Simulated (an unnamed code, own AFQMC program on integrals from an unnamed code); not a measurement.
# Se2+ (quartet): quantum Monte Carlo beside coupled cluster at distance Se1–Se2 = 7.682 Å, cc-pVDZ

How near does AFQMC come to the top of the ladder for Se2+ (quartet)?

The runs use the unnamed code, Gaussian basis, and an in-house AFQMC program on its integrals; all values are calculated; cc-pVDZ, frozen cores.

Plan: PBE (unrestricted); r2SCAN (unrestricted); PBE0 (unrestricted); B3LYP (unrestricted); wB97M-V (unrestricted); B2PLYP (unrestricted); CCSD(T) on UHF; CCSDT(Q) on UHF; Phaseless AFQMC, single-determinant trial on UHF; Phaseless AFQMC, CID trial on UHF; Free-projection AFQMC, CISD trial on UHF; CCSD(T) on ROHF; CCSDT(Q) on ROHF; Phaseless AFQMC, CISD trial on ROHF; Phaseless AFQMC, single-determinant trial on ROHF; Phaseless AFQMC, CID trial on ROHF; Free-projection AFQMC, CISD trial on ROHF.

8 further runs of the same task are left out: 8 that didn't finish. Runs told in other sessions of the task aren't counted.

**1. The geometry**

The geometry derives from a PBE0/def2-TZVP stationary point (not a proven minimum). One bond is set to the value named and the two fragments are kept rigid. No spin-orbit coupling is included. The filled d shell of Se may be among the frozen orbitals whatever the setting's name suggests.

2 atoms, charge 1, spin multiplicity 4.

Atoms are counted from 1 here; the program's logs count them from 0.

No contacts short enough for the rule that draws bonds.

**2. PBE (unrestricted)**

The input, in.yaml:

```yaml
crystal:
  periodic: [false, false, false]
  atoms:
    - {symbol: Se, position_ang: [0.000000, 0.000000, 0.000000]}
    - {symbol: Se, position_ang: [0.000000, 0.000000, 7.682000]}
basis:
  gaussian: {orbitals: cc-pVDZ}
total_charge: 1
magnetization: {spin_polarized: true, initial_magnetization: 3}
hamiltonian: {xc: {name: PBE}}
output: {orbitals: {seedname: orbitals}}
```

On the command line:

```console
> dft run in.yaml --threads 1 --pin off --events-out ev --progress --plain --max-ram 1382MiB
```

What it wrote, cut to the lines that bear on the results:

```text
Functional definition: PBE
  name "PBE"
  cite "Perdew, Burke & Ernzerhof, Phys. Rev. Lett. 77, 3865 (1996) doi:10.1103/PhysRevLett.77.3865"
  parent pbe
[...]
658 factors; integrals over basis functions are off by at most 2.6e-5 eV
[...]
mean field -130665.75038762 eV, -4801.8777583185 hartree, gradient 1.9e-6 eV, S^2 4.754839; 20 other end points of the search recorded, 0 dependent functions left out
reference -130665.75042171 eV, -4801.8777595712 hartree; 35, 32 occupied and 19, 22 virtual orbitals, 658 factors
Total energy: -130665.75042171 eV, -4801.8777595712 hartree
```

Wall time 14 s (1 thread of Intel Xeon 6975P-C (Granite Rapids), shared host).

From the report: ⟨S²⟩ of the determinant 4.755 (pure quartet: 3.75). The determinant of PBE (⟨S²⟩ 4.75) is far from a pure spin state, so its energy mixes those of several spin states; that is harmless only where they are near-degenerate.

**3. r2SCAN (unrestricted)**

in.yaml: that of step 2 with these lines changed.

```diff
@@ -9,3 +9,2 @@
 magnetization: {spin_polarized: true, initial_magnetization: 3}
-hamiltonian: {xc: {name: PBE}}
-output: {orbitals: {seedname: orbitals}}
+hamiltonian: {xc: {name: r2SCAN}}
```

The command is unchanged.

What it wrote, cut to the lines that bear on the results:

```text
Functional definition: r2SCAN
  name "r2SCAN"
  cite "Furness, Kaplan, Ning, Perdew & Sun, J. Phys. Chem. Lett. 11, 8208 (2020) doi:10.1021/acs.jpclett.0c02405"
  cite "Furness, Kaplan, Ning, Perdew & Sun, J. Phys. Chem. Lett. 11, 9248 (2020) doi:10.1021/acs.jpclett.0c03077"
  parent r2scan
[...]
658 factors; integrals over basis functions are off by at most 2.6e-5 eV
[...]
mean field -130684.57810747 eV, -4802.5696642610 hartree, gradient 2.0e-6 eV, S^2 4.760147; 18 other end points of the search recorded, 0 dependent functions left out
reference -130684.57811900 eV, -4802.5696646847 hartree; 35, 32 occupied and 19, 22 virtual orbitals, 658 factors
Total energy: -130684.57811900 eV, -4802.5696646847 hartree
```

Run time: 40 s. Hardware: 1 thread of Intel Xeon 6975P-C (Granite Rapids), shared host.

From the report: ⟨S²⟩ of the determinant 4.760 (pure quartet: 3.75). The determinant of r2SCAN (⟨S²⟩ 4.76) is far from a pure spin state, so its energy mixes those of several spin states; that is harmless only where they are near-degenerate.

**4. PBE0 (unrestricted)**

in.yaml: that of step 3 with these lines changed.

```diff
@@ -9,2 +9,3 @@
 magnetization: {spin_polarized: true, initial_magnetization: 3}
-hamiltonian: {xc: {name: r2SCAN}}
+hamiltonian: {xc: {name: PBE0}}
+output: {orbitals: {seedname: orbitals}}
```

Launched as before.

What it wrote, cut to the lines that bear on the results:

```text
Functional definition: PBE0
  name "PBE0"
  cite "Adamo & Barone, J. Chem. Phys. 110, 6158 (1999) doi:10.1063/1.478522"
  cite "Perdew, Burke & Ernzerhof, Phys. Rev. Lett. 77, 3865 (1996) doi:10.1103/PhysRevLett.77.3865"
  parent pbe
[...]
658 factors; integrals over basis functions are off by at most 2.6e-5 eV
[...]
mean field -130669.61755713 eV, -4802.0198741766 hartree, gradient 7.6e-7 eV, S^2 4.758265; 16 other end points of the search recorded, 0 dependent functions left out
reference -130669.61758271 eV, -4802.0198751166 hartree; 35, 32 occupied and 19, 22 virtual orbitals, 658 factors
Total energy: -130669.61758271 eV, -4802.0198751166 hartree
```

It took 17 s on 1 thread of Intel Xeon 6975P-C (Granite Rapids), shared host.

From the report: ⟨S²⟩ of the determinant 4.758 (pure quartet: 3.75). The determinant of PBE0 (⟨S²⟩ 4.76) is far from a pure spin state, so its energy mixes those of several spin states; that is harmless only where they are near-degenerate.

**5. B3LYP (unrestricted)**

in.yaml: that of step 4 with these lines changed.

```diff
@@ -9,3 +9,2 @@
 magnetization: {spin_polarized: true, initial_magnetization: 3}
-hamiltonian: {xc: {name: PBE0}}
-output: {orbitals: {seedname: orbitals}}
+hamiltonian: {xc: {name: B3LYP}}
```

Same command.

What it wrote, cut to the lines that bear on the results:

```text
Functional definition: B3LYP
  name "B3LYP"
  cite "Stephens, Devlin, Chabalowski & Frisch, J. Phys. Chem. 98, 11623 (1994) doi:10.1021/j100096a001"
  cite "Becke, Phys. Rev. A 38, 3098 (1988) doi:10.1103/PhysRevA.38.3098"
  cite "Lee, Yang & Parr, Phys. Rev. B 37, 785 (1988) doi:10.1103/PhysRevB.37.785"
  cite "Vosko, Wilk & Nusair, Can. J. Phys. 58, 1200 (1980) doi:10.1139/p80-159"
[...]
658 factors; integrals over basis functions are off by at most 2.6e-5 eV
[...]
mean field -130687.16317889 eV, -4802.6646638833 hartree, gradient 4.5e-7 eV, S^2 4.756126; 18 other end points of the search recorded, 0 dependent functions left out
reference -130687.16342563 eV, -4802.6646729510 hartree; 35, 32 occupied and 19, 22 virtual orbitals, 658 factors
Total energy: -130687.16342563 eV, -4802.6646729510 hartree
```

Run time: 18 s. Hardware: 1 thread of Intel Xeon 6975P-C (Granite Rapids), shared host.

From the report: ⟨S²⟩ of the determinant 4.756 (pure quartet: 3.75). The determinant of B3LYP (⟨S²⟩ 4.76) is far from a pure spin state, so its energy mixes those of several spin states; that is harmless only where they are near-degenerate.

**6. wB97M-V (unrestricted)**

in.yaml: that of step 5 with these lines changed.

```diff
@@ -9,2 +9,3 @@
 magnetization: {spin_polarized: true, initial_magnetization: 3}
-hamiltonian: {xc: {name: B3LYP}}
+hamiltonian: {xc: {name: wB97M-V}}
+output: {orbitals: {seedname: orbitals}}
```

Launched as before.

What it wrote, cut to the lines that bear on the results:

```text
Functional definition: wB97M-V
  name "wB97M-V"
  cite "Mardirossian & Head-Gordon, J. Chem. Phys. 144, 214110 (2016) doi:10.1063/1.4952647"
  cite "Becke, J. Chem. Phys. 107, 8554 (1997) doi:10.1063/1.475007"
  cite "Vydrov & Van Voorhis, J. Chem. Phys. 133, 244103 (2010) doi:10.1063/1.3521275"
  # Of w^i u^j: cxij and so on, Table III.
[...]
  gx(w, u) = 1 - cx + cx01*u + cx10*w
[...]
658 factors; integrals over basis functions are off by at most 2.6e-5 eV
139 factors; integrals over basis functions are off by at most 8.2e-6 eV
[...]
mean field -130677.28919060 eV, -4802.3018015067 hartree, gradient 3.4e-6 eV, S^2 4.757216; 9 other end points of the search recorded, 0 dependent functions left out
reference -130677.28923095 eV, -4802.3018029893 hartree; 35, 32 occupied and 19, 22 virtual orbitals, 658 factors
Total energy: -130677.28923095 eV, -4802.3018029893 hartree
```

It took 18 s on 1 thread of Intel Xeon 6975P-C (Granite Rapids), shared host; peak memory 0.29 GiB.

From the report: ⟨S²⟩ of the determinant 4.757 (pure quartet: 3.75). The determinant of wB97M-V (⟨S²⟩ 4.76) is far from a pure spin state, so its energy mixes those of several spin states; that is harmless only where they are near-degenerate.

**7. B2PLYP (unrestricted)**

in.yaml: that of step 6 with these lines changed.

```diff
@@ -9,3 +9,3 @@
 magnetization: {spin_polarized: true, initial_magnetization: 3}
-hamiltonian: {xc: {name: wB97M-V}}
-output: {orbitals: {seedname: orbitals}}
+hamiltonian: {xc: {name: B2PLYP}}
+correlation: {electrons: outside_noble_gas}
```

Same command.

What it wrote, cut to the lines that bear on the results:

```text
Functional definition: B2PLYP
  name "B2PLYP"
  cite "Grimme, J. Chem. Phys. 124, 034108 (2006) doi:10.1063/1.2148954"
  cite "Becke, Phys. Rev. A 38, 3098 (1988) doi:10.1103/PhysRevA.38.3098"
  cite "Lee, Yang & Parr, Phys. Rev. B 37, 785 (1988) doi:10.1103/PhysRevB.37.785"
[...]
658 factors; integrals over basis functions are off by at most 2.6e-5 eV
[...]
mean field -130660.71955523 eV, -4801.6928786380 hartree, gradient 2.3e-6 eV, S^2 4.762762; 18 other end points of the search recorded, 0 dependent functions left out
28 core orbitals not correlated: weight in the atoms' cores, before any rotation towards them, 1.000 or more for the frozen orbitals, at most 0.000 for the correlated occupied ones
reference -130660.71971295 eV, -4801.6928844340 hartree; 7, 4 occupied and 19, 22 virtual orbitals, 658 factors
second order -4.55013852 eV of doubles, -0.00000000 eV of singles
Total energy: -130661.94825034 eV, -4801.7380323507 hartree
```

Run time: 17 s. Hardware: 1 thread of Intel Xeon 6975P-C (Granite Rapids), shared host.

From the report: ⟨S²⟩ of the determinant 4.763 (pure quartet: 3.75). The determinant of B2PLYP (⟨S²⟩ 4.76) is far from a pure spin state, so its energy mixes those of several spin states; that is harmless only where they are near-degenerate.

**8. CCSD(T) on UHF**

in.yaml: that of step 7 with these lines changed.

```diff
@@ -9,3 +9,2 @@
 magnetization: {spin_polarized: true, initial_magnetization: 3}
-hamiltonian: {xc: {name: B2PLYP}}
-correlation: {electrons: outside_noble_gas}
+correlation: {method: ccsd_t, electrons: outside_noble_gas, hamiltonian_folder: ham}
```

The command is unchanged.

What it wrote, cut to the lines that bear on the results:

```text
Functional definition: HF
  name "HF"
  cite "Fock, Z. Phys. 61, 126 (1930) doi:10.1007/BF01340294"
  parent pbe
[...]
658 factors; integrals over basis functions are off by at most 2.6e-5 eV
[...]
mean field -130594.57708011 eV, -4799.2621875105 hartree, gradient 5.6e-6 eV, S^2 4.768571; 49 other end points of the search recorded, 0 dependent functions left out
determinant -130594.57708011 eV, -4799.2621875105 hartree, with singles and doubles -130598.97486767 eV, -4799.4238032224 hartree
[...]
reference -130594.57708011 eV, -4799.2621875105 hartree; 7, 4 occupied and 19, 22 virtual orbitals, 658 factors
second order -3.38302857 eV of doubles, -0.00000000 eV of singles
cycle   1  -4.40271958 eV  change    1.9e-6 eV  update   1.6e-6
perturbative correction -0.15551404 eV, -0.0057150357 hartree
WARN: the results are in doubt because among natural orbitals full CI differs from the method by -0.217 eV
Total energy: -130599.13531374 eV, -4799.4296995066 hartree
In doubt: among natural orbitals full CI differs from the method by -0.217 eV
```

It took 54 s on 1 thread of Intel Xeon 6975P-C (Granite Rapids), shared host.

From the report: ⟨S²⟩ of the determinant 4.769 (pure quartet: 3.75); correlation -4.5582 eV; T1 0.005; largest double amplitude 0.30. The determinant of CCSD(T) (⟨S²⟩ 4.77) is far from a pure spin state, so its energy mixes those of several spin states; high orders of coupled cluster remove much of that, low ones don't. Mind the lines of doubt at the end of the log.

This run also writes the integrals to the folder ham.

**9. CCSDT(Q) on UHF**

in.yaml: that of step 8 with these lines changed.

```diff
@@ -9,2 +9,2 @@
 magnetization: {spin_polarized: true, initial_magnetization: 3}
-correlation: {method: ccsd_t, electrons: outside_noble_gas, hamiltonian_folder: ham}
+correlation: {method: ccsdt_q, electrons: outside_noble_gas}
```

Same command.

What it wrote, cut to the lines that bear on the results:

```text
Functional definition: HF
  name "HF"
  cite "Fock, Z. Phys. 61, 126 (1930) doi:10.1007/BF01340294"
  parent pbe
[...]
976 factors; integrals over basis functions are off by at most 3.4e-8 eV
[...]
mean field -130594.57708448 eV, -4799.2621876710 hartree, gradient 2.6e-6 eV, S^2 4.768571; 51 other end points of the search recorded, 0 dependent functions left out
determinant -130594.57708448 eV, -4799.2621876710 hartree, with singles and doubles -130598.97487202 eV, -4799.4238033821 hartree
[...]
reference -130594.57708448 eV, -4799.2621876710 hartree; 7, 4 occupied and 19, 22 virtual orbitals, 976 factors
second order -3.38302781 eV of doubles, -0.00000000 eV of singles
cycle   1  -4.05391347 eV  change   -6.7e-1 eV  update   6.0e-2
[...]
cycle  38  -4.85251344 eV  change   -1.5e-8 eV  update   1.3e-6
perturbative correction -0.04146416 eV, -0.0015237796 hartree
WARN: these amplitudes may be one of several solutions (largest doubles amplitude 0.91, level shift 0.00 eV)
Total energy: -130599.47106208 eV, -4799.4420380303 hartree
```

Run time: 72 s. Hardware: 1 thread of Intel Xeon 6975P-C (Granite Rapids), shared host; peak memory 0.29 GiB.

From the report: ⟨S²⟩ of the determinant 4.769 (pure quartet: 3.75); correlation -4.8940 eV; T1 0.005; largest double amplitude 0.91. The determinant of CCSDT(Q) (⟨S²⟩ 4.77) is far from a pure spin state, so its energy mixes those of several spin states; high orders of coupled cluster remove much of that, low ones don't. The report flags that the cluster equations may have other roots.

**10. Phaseless AFQMC, single-determinant trial on UHF**

It reads the integrals that the CCSD(T) run on this determinant wrote.

On the command line:

```console
> afqmc ham --method phaseless --trial hf --walkers 120 --populations 1 --least-time 40 --time-step 0.005 --steps-per-block 20 --equilibration-blocks 160 --max-blocks 600 --target-error 0.0024000000000000002 --factor-cut 1e-05 --start spin_pure --seed 1667 --taylor-order 6
```

What it wrote:

```text
orbitals 26  electrons 7 4  factors 138 of 658
reference energy -4799.26218751 Eh
CCSD correlation -0.16179503 Eh in 13 cycles, weight of the determinant in the CISD state 0.8422
energy of the start -4799.260708 Eh
 block  time / (1/Eh)  mean weight  energy / Eh
     1     0.100  1.0006  -4799.286839
     2     0.200  0.9991  -4799.307830
     3     0.300  1.0021  -4799.321690
     4     0.400  1.0021  -4799.337089
     5     0.500  0.9997  -4799.349496
     6     0.600  0.9996  -4799.357348
     7     0.700  1.0000  -4799.364568
     8     0.800  0.9999  -4799.371670
     9     0.900  1.0027  -4799.377135
    10     1.000  1.0000  -4799.382842
    15     1.500  0.9997  -4799.393525
    29     2.900  0.9999  -4799.415459
    43     4.300  0.9998  -4799.427549
    57     5.700  1.0008  -4799.427759
    71     7.100  0.9986  -4799.428397
    85     8.500  1.0000  -4799.409803
    99     9.900  0.9999  -4799.429745
   113    11.300  0.9996  -4799.430595
   127    12.700  1.0017  -4799.419774
   141    14.100  1.0006  -4799.433753
   155    15.500  1.0000  -4799.412130
   169    16.900  1.0001  -4799.425624
   183    18.300  0.9988  -4799.428980
   197    19.700  0.9998  -4799.417105
   211    21.100  1.0000  -4799.434616
   225    22.500  1.0017  -4799.420672
   239    23.900  1.0008  -4799.419870
   253    25.300  1.0002  -4799.397163
   267    26.700  1.0032  -4799.398051
   281    28.100  0.9992  -4799.418741
   295    29.500  1.0006  -4799.411180
   309    30.900  1.0011  -4799.433777
   323    32.300  1.0019  -4799.410243
   337    33.700  0.9970  -4799.453117
   351    35.100  1.0014  -4799.408693
   365    36.500  0.9996  -4799.403339
   379    37.900  0.9989  -4799.415613
   393    39.300  0.9984  -4799.415742
   407    40.700  1.0018  -4799.406721
   421    42.100  0.9993  -4799.421877
   435    43.500  0.9999  -4799.404815
   449    44.900  1.0000  -4799.430182
   463    46.300  0.9988  -4799.435304
   477    47.700  1.0003  -4799.416422
   491    49.100  1.0001  -4799.418912
   505    50.500  1.0021  -4799.416708
   519    51.900  0.9995  -4799.407486
   533    53.300  0.9998  -4799.429130
   547    54.700  0.9980  -4799.381941
blocks merged  error / Eh  count
     1  0.000631  400
     2  0.000859  200
     4  0.001155  100
     8  0.001529  50
    16  0.001813  25
    32  0.001967  12
energy -4799.414316 +/- 0.001813 Eh
```

Energy -130598.7167 ± 0.0493 eV. Caveats: constraint bias not in the error; large difference.

**11. Phaseless AFQMC, CID trial on UHF (settings varied)**

It reads the integrals that the CCSD(T) run on this determinant wrote.

On the command line:

```console
> afqmc ham --method phaseless --trial cid --walkers 80 --populations 1 --least-time 40 --time-step 0.02 --steps-per-block 50 --equilibration-blocks 6 --max-blocks 60 --target-error 0.0016 --factor-cut 1e-05 --start spin_pure --seed 8726 --taylor-order 4
```

What it wrote:

```text
orbitals 26  electrons 7 4  factors 138 of 658
reference energy -4799.26218751 Eh
CCSD correlation -0.16179503 Eh in 13 cycles, weight of the determinant in the CISD state 0.8422
energy of the start -4799.427837 Eh
 block  time / (1/Eh)  mean weight  energy / Eh
     1     1.000  1.0037  -4799.423230
     2     2.000  1.0000  -4799.424960
     3     3.000  0.9986  -4799.425486
     4     4.000  0.9985  -4799.425813
     5     5.000  0.9912  -4799.425869
     6     6.000  0.9976  -4799.430709
     7     7.000  1.0007  -4799.429541
     8     8.000  1.0064  -4799.426926
     9     9.000  1.0030  -4799.427617
    10    10.000  0.9905  -4799.427328
    11    11.000  1.0029  -4799.427565
    12    12.000  1.0014  -4799.429667
    13    13.000  1.0037  -4799.431299
    14    14.000  0.9994  -4799.431619
    15    15.000  0.9988  -4799.432293
    16    16.000  0.9966  -4799.432368
    17    17.000  0.9995  -4799.429500
    18    18.000  0.9976  -4799.434930
    19    19.000  1.0056  -4799.429408
    20    20.000  1.0047  -4799.430127
    21    21.000  1.0095  -4799.429551
    22    22.000  1.0004  -4799.428301
    23    23.000  1.0007  -4799.430015
    24    24.000  1.0006  -4799.426590
    25    25.000  0.9966  -4799.425173
    26    26.000  1.0017  -4799.422177
    27    27.000  1.0022  -4799.426260
    28    28.000  1.0038  -4799.433772
    29    29.000  0.9940  -4799.430836
    30    30.000  1.0076  -4799.437326
    31    31.000  0.9982  -4799.439624
    32    32.000  0.9937  -4799.399237
    33    33.000  0.9978  -4799.442758
    34    34.000  0.9960  -4799.436109
    35    35.000  0.9967  -4799.424186
    36    36.000  1.0095  -4799.462733
    37    37.000  1.0085  -4799.455096
    38    38.000  1.0087  -4799.448215
    39    39.000  0.9957  -4799.430444
    40    40.000  1.0058  -4799.478797
    41    41.000  1.0057  -4799.468482
    42    42.000  0.9950  -4799.433748
    43    43.000  1.0135  -4799.469364
    44    44.000  1.0020  -4799.466644
    45    45.000  0.9923  -4799.439462
    46    46.000  1.0032  -4799.452135
    47    47.000  0.9984  -4799.450319
    48    48.000  1.0056  -4799.486887
    49    49.000  0.9906  -4799.445022
    50    50.000  0.9981  -4799.499377
    51    51.000  0.9925  -4799.432751
    52    52.000  1.0103  -4799.485169
    53    53.000  0.9944  -4799.412276
    54    54.000  1.0052  -4799.464451
    55    55.000  1.0025  -4799.476744
    56    56.000  1.0040  -4799.442275
    57    57.000  0.9978  -4799.425981
    58    58.000  0.9981  -4799.425870
    59    59.000  0.9981  -4799.480980
    60    60.000  1.0007  -4799.476661
    61    61.000  1.0147  -4799.502220
    62    62.000  0.9967  -4799.476453
    63    63.000  1.0015  -4799.491817
    64    64.000  1.0029  -4799.420976
    65    65.000  1.0055  -4799.468528
    66    66.000  1.0085  -4799.456596
blocks merged  error / Eh  count
     1  0.003004  60
     2  0.003391  30
     4  0.004535  15
energy -4799.444696 +/- 0.003391 Eh
```

Energy -130599.5434 ± 0.0923 eV. The run doesn't count as converged. Caveats: constraint bias not in the error; error not settled; halves of the run differ; error above the target; large difference.

(Part 1 of 3 ends here.)
